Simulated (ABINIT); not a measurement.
Crystal: SrMg.

```
Sr Mg
1.0
     0.00000    3.49951    3.49951
     3.49951    0.00000    3.49951
     3.49951    3.49951    0.00000
Sr Mg
1 1
Direct
  0.50000 0.50000 0.50000
  0.00000 0.00000 0.00000
```

The cell comes from a database or a generator and needn't be the stable form of this composition.

```yaml
Program: ABINIT 10.8.3 (patched build)
Task: single point
Functional: PBE
Potentials_or_basis: JTH PAW PBE v2.0
Cutoff: 517 eV
k_mesh: 7 × 7 × 7
Occupations: fermi-dirac, width 0.05 eV
Spin: no spin polarisation
```

On this cell: pressure 0.0 GPa; largest force zero by symmetry; band gap on the k mesh none (metal or under the smearing width).

The same run follows on a disturbed copy (atoms moved at random, drawn with an rms of 0.05 Å):

```xyz
2
Lattice="0.0000 3.4995 3.4995 3.4995 0.0000 3.4995 3.4995 3.4995 0.0000" Properties=species:S:1:pos:R:3 pbc="T T T"
Sr    3.5006    3.5191    3.5114
Mg    0.0075   -0.0520   -0.0057
```

Problem. What changes?

Solution. The energy (extrapolated to zero smearing) moves by +2.9 meV/atom; pressure 0.0 GPa; largest force 0.140 eV/Å; band gap on the k mesh none (metal or under the smearing width).

Forces on the atoms (eV/Å):
```
Sr   0.011 -0.136 -0.030
Mg  -0.011  0.136  0.030
```

Stress tensor (GPa, compression positive):
```
 0.00  0.01  0.00
 0.01  0.09 -0.01
 0.00 -0.01  0.01
```

Of two timed runs behind this (PBE single point; inputs of 2 atoms), the shorter took 19 s of wall time and the longer 2.5 min, on one thread of Arm Neoverse V2. Launch command: `abinit run.abi > log 2>&1`. The hosts were shared with other jobs, which can slow a run.
